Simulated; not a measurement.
# C2H3Ga: trial inputs and their diagnosis

Aim: try 3 inputs for C2H3Ga as typed, read how each ends, and find what has to change.

Computed with an electronic-structure code, Gaussian basis. Level: the settings change from run to run.

### Step 1. The geometry

The geometry comes from an earlier relaxation with PBE0-D4 in a triple-zeta def2 set; it is a stationary point.

SMILES `C#[C][GaH2]`, 6 atoms, charge 0, spin multiplicity 1.

Atoms are counted from 1 here; the program's logs count them from 0.

Bond lengths: C1–C2 1.210 Å, C1–H4 1.067 Å, C2–Ga3 1.916 Å, Ga3–H5 1.560 Å, Ga3–H6 1.560 Å. Angles: C2–C1–H4 180.0°, C1–C2–Ga3 179.9°, C2–Ga3–H5 118.1°, C2–Ga3–H6 118.1°, H5–Ga3–H6 123.8°.

Geometry (Å):

```xyz
6

C    -1.23268   -1.33166   -0.24993
C    -0.41904   -0.45176   -0.08623
Ga    0.87061    0.94077    0.17629
H    -1.95011   -2.10740   -0.39466
H     1.77860    1.33916   -1.02832
H     0.95264    1.61088    1.58288
```

### Step 2. Input 1

in.yaml

```yaml
crystal:
  periodic: [false, false, false]
  atoms:
    - {symbol: C, position_ang: [-1.232679, -1.331657, -0.249931]}
    - {symbol: C, position_ang: [-0.419038, -0.451760, -0.086229]}
    - {symbol: Ga, position_ang: [0.870608, 0.940768, 0.176286]}
    - {symbol: H, position_ang: [-1.950111, -2.107405, -0.394658]}
    - {symbol: H, position_ang: [1.778603, 1.339158, -1.028324]}
    - {symbol: H, position_ang: [0.952637, 1.610885, 1.582876]}
basis:
  gaussian: {orbitals: def2-TZVP}
magnetization: {spin_polarized: true, initial_magnetization: 8}
hamiltonian: {xc: {name: HF}}
correlation: {method: bccd_t}
scf: {lower_state_search: off}
```

Launch:

```sh
dft run in.yaml --threads 4 --pin off --events-out ev --progress --plain --max-ram 10444MiB
```

Log, shortened:

```text
Functional definition: HF
  name "HF"
  cite "Fock, Z. Phys. 61, 126 (1930) doi:10.1007/BF01340294"
  parent pbe
[...]
868 factors; integrals over basis functions are off by at most 1.1e-3 eV
[...]
mean field -54421.44897832 eV, -1999.9513617702 hartree, gradient 5.5e-6 eV, S^2 20.063446; 0 other end points of the search recorded, 0 dependent functions left out
11 core orbitals not correlated: weight in the atoms' cores, before any rotation towards them, 1.000 or more for the frozen orbitals, at most 0.000 for the correlated occupied ones
reference -54421.44897832 eV, -1999.9513617702 hartree; 16, 8 occupied and 101, 109 virtual orbitals, 868 factors
second order -10.35496907 eV of doubles, -0.00000000 eV of singles
cycle   1  -10.58047092 eV  change   -2.3e-1 eV  update   9.9e-2
[...]
cycle  14  -11.16767544 eV  change   -2.2e-5 eV  update   2.4e-5
perturbative correction -0.53910926 eV, -0.0198118998 hartree
Total energy: -54433.15576302 eV, -2000.3815781727 hartree
Checks for a lower state left out: stability, starts, cluster_reference, orbital_swaps, neighbouring_geometries, increment
```

Run time: 23 s. Hardware: 4 threads of Arm Neoverse V2, shared host; peak memory 1.8 GiB.

What is wrong: It ended without an error, which proves nothing about the input. The spin is set far too high for this molecule. It asks for 8 unpaired electrons; the ground state has 0. Its energy belongs to an excited spin state, not the ground state. Fix: set initial_magnetization back to that of the ground state.

### Step 3. Input 2

in.yaml

```yaml
crystal:
  periodic: [false, false, false]
  atoms:
    - {symbol: C, position_ang: [-1.232679, -1.331657, -0.249931]}
    - {symbol: C, position_ang: [-0.419038, -0.451760, -0.086229]}
    - {symbol: Ga, position_ang: [0.870608, 0.940768, 0.176286]}
    - {symbol: H, position_ang: [-1.950111, -2.107405, -0.394658]}
    - {symbol: H, position_ang: [1.778603, 1.339158, -1.028324]}
    - {symbol: H, position_ang: [0.952637, 1.610885, 1.582876]}
basis:
  gaussian: {orbitals: def2-mTZVPP, final_grid: {core_spheres: 1, valence_spheres: 1, degree: 5}}
hamiltonian: {xc: {name: PBE}}
output: {forces: true}
```

The command is unchanged.

Log, shortened:

```text
Functional definition: PBE
  name "PBE"
  cite "Perdew, Burke & Ernzerhof, Phys. Rev. Lett. 77, 3865 (1996) doi:10.1103/PhysRevLett.77.3865"
  parent pbe
[...]
917 factors; their error is unknown
[...]
mean field -54492.64634617 eV, -2002.5678167796 hartree, gradient 6.8e-5 eV, S^2 0.000000; 0 other end points of the search recorded, 0 dependent functions left out
[...]
reference -54492.64651639 eV, -2002.5678230350 hartree; 23, 23 occupied and 66, 66 virtual orbitals, 917 factors
Total energy: -54492.64651639 eV, -2002.5678230350 hartree
Atom 0 at    -1.232679    -1.331657    -0.249931 Å, force     9.132024     9.868507     1.852263 eV/Å
Atom 1 at    -0.419038    -0.451760    -0.086229 Å, force    -9.550259   -10.309212    -1.944159 eV/Å
Atom 2 at     0.870608     0.940768     0.176286 Å, force    -3.238412    -3.513134    -0.659025 eV/Å
Atom 3 at    -1.950111    -2.107405    -0.394658 Å, force     1.268378     1.369896     0.258858 eV/Å
Atom 4 at     1.778603     1.339158    -1.028324 Å, force     1.395191     1.229396    -0.381071 eV/Å
Atom 5 at     0.952637     1.610885     1.582876 Å, force     0.993079     1.354547     0.873135 eV/Å
Dipole moment:    -0.105424    -0.113951    -0.020393 e Å
```

Wall time 0.4 s (4 threads of Arm Neoverse V2, shared host); peak memory 0.31 GiB.

Diagnosis: It ended without an error, which proves nothing about the input. The integration grid is far too coarse. Its energy carries the error of the grid. Fix: drop final_grid and take the default grid.

### Step 4. Input 3

in.yaml

```yaml
crystal:
  periodic: [false, false, false]
  atoms:
    - {symbol: C, position_ang: [-1.208736, -1.308783, -0.333714]}
    - {symbol: C, position_ang: [-0.370459, -0.602012, -0.054862]}
    - {symbol: Ga, position_ang: [0.803005, 0.913049, 0.056475]}
    - {symbol: H, position_ang: [-1.921079, -2.131271, -0.350880]}
    - {symbol: H, position_ang: [1.710448, 1.267118, -0.885683]}
    - {symbol: H, position_ang: [0.959161, 1.594121, 1.496683]}
basis:
  gaussian: {orbitals: aug-cc-pVDZ, point_charges: [{charge: 1.00, position_ang: [5.934, -0.589, -0.291]}]}
total_charge: -1
magnetization: {spin_polarized: true, initial_magnetization: 1}
hamiltonian: {xc: {name: rPW86-PBE}, dispersion: d4}
relax: {f_tol: 0.0001, max_steps: 3}
output: {forces: true}
```

Same command.

Log:

```text
Functional definition: rPW86-PBE
  name "rPW86-PBE"
  cite "Murray, Lee & Langreth, J. Chem. Theory Comput. 5, 2754 (2009) doi:10.1021/ct900365q"
  cite "Perdew, Burke & Ernzerhof, Phys. Rev. Lett. 77, 3865 (1996) doi:10.1103/PhysRevLett.77.3865"
  parent pbe
  exchange = rpw86_x
  correlation = pbe_c
1084 factors; their error is unknown
mean field evaluation 1: about -54522.0152 eV, gradient 3.1e1 eV
mean field evaluation 2: about -54509.5268 eV, gradient 5.4e1 eV
mean field evaluation 4: about -54527.3267 eV, gradient 4.2e0 eV
mean field evaluation 8: about -54527.4262 eV, gradient 1.6e-1 eV
mean field evaluation 16: about -54527.4065 eV, gradient 1.6e-4 eV
a density is far from that of the atoms, so the factors are made again for it
1235 factors; integrals over basis functions are off by at most 2.9e-4 eV
mean field -54527.40626930 eV, -2003.8452203935 hartree, gradient 2.0e-5 eV, S^2 0.750223; 0 other end points of the search recorded, 0 dependent functions left out
the calculation of the forces begins
reference -54527.40640128 eV, -2003.8452252437 hartree; 24, 23 occupied and 85, 86 virtual orbitals, 1235 factors
relax step   1: F+E_penalty+E_count = -54527.55225560 eV  Δ(F+E_penalty+E_count) = +0.000e0 eV  max|allowed force component| = 1.011e1 eV/Å  Δτ_max = 0.0000 Å  (71 SCF iters, accepted)
these checks for a lower state are left out or cut short: starts, cluster_reference, orbital_swaps, neighbouring_geometries, increment
1084 factors; their error is unknown
mean field evaluation 32: about -54528.6846 eV, gradient 5.1e-4 eV
a density is far from that of the atoms, so the factors are made again for it
1245 factors; integrals over basis functions are off by at most 3.1e-4 eV
mean field -54528.68438217 eV, -2003.8921901751 hartree, gradient 3.4e-5 eV, S^2 0.750273; 0 other end points of the search recorded, 0 dependent functions left out
the calculation of the forces begins
reference -54528.68451961 eV, -2003.8921952257 hartree; 24, 23 occupied and 85, 86 virtual orbitals, 1245 factors
relax step   2: F+E_penalty+E_count = -54528.82722032 eV  Δ(F+E_penalty+E_count) = -1.275e0 eV  max|allowed force component| = 1.473e0 eV/Å  Δτ_max = 0.1946 Å  (76 SCF iters, accepted)
these checks for a lower state are left out or cut short: starts, cluster_reference, orbital_swaps, neighbouring_geometries, increment
1084 factors; their error is unknown
a density is far from that of the atoms, so the factors are made again for it
1244 factors; integrals over basis functions are off by at most 2.9e-4 eV
mean field -54528.81635426 eV, -2003.8970400600 hartree, gradient 1.5e-5 eV, S^2 0.750332; 0 other end points of the search recorded, 0 dependent functions left out
the calculation of the forces begins
reference -54528.81649595 eV, -2003.8970452667 hartree; 24, 23 occupied and 85, 86 virtual orbitals, 1244 factors
relax step   3: F+E_penalty+E_count = -54528.95830245 eV  Δ(F+E_penalty+E_count) = -1.311e-1 eV  max|allowed force component| = 1.615e0 eV/Å  Δτ_max = 0.1945 Å  (67 SCF iters, accepted)
Error: geometry relaxation did not converge after 3 steps: max|allowed force component| = 1.61e0 eV/Å (threshold 1.0e-4). Raise `relax.max_steps` over both its present limit and 3, loosen `relax.f_tol`, or start from a geometry closer to equilibrium. Where this run's directory can be resumed (`checkpoint.write`), a resume goes on for up to `relax.max_steps` more
```

Run time: 29 s. Hardware: 4 threads of Arm Neoverse V2, shared host; peak memory 0.32 GiB.

What is wrong: The run did not converge. The relaxation is allowed too few steps for its threshold. The start was also shaken off the relaxed geometry, so there is far to go. It also asks for charge -1 and multiplicity 2, another species or state than the molecule above. Cure: raise relax.max_steps, and remove the point charge, and set charge and spin to those of the species named.

### Step 5. How the tries ended

```
input                  level          ended                                                      cause   time
    1      BCCD(T)/def2-TZVP      converged             the spin is set far too high for this molecule   23 s
    2        PBE/def2-mTZVPP      converged                     the integration grid is far too coarse  0.4 s
    3  rPW86-PBE/aug-cc-pVDZ  not converged  the relaxation is allowed too few steps for its threshold   29 s
```

In words: 2 converged, 1 not converged. The dangerous case is the input that converges on a wrong geometry, charge, spin, basis or grid: often only a look at the input shows it.
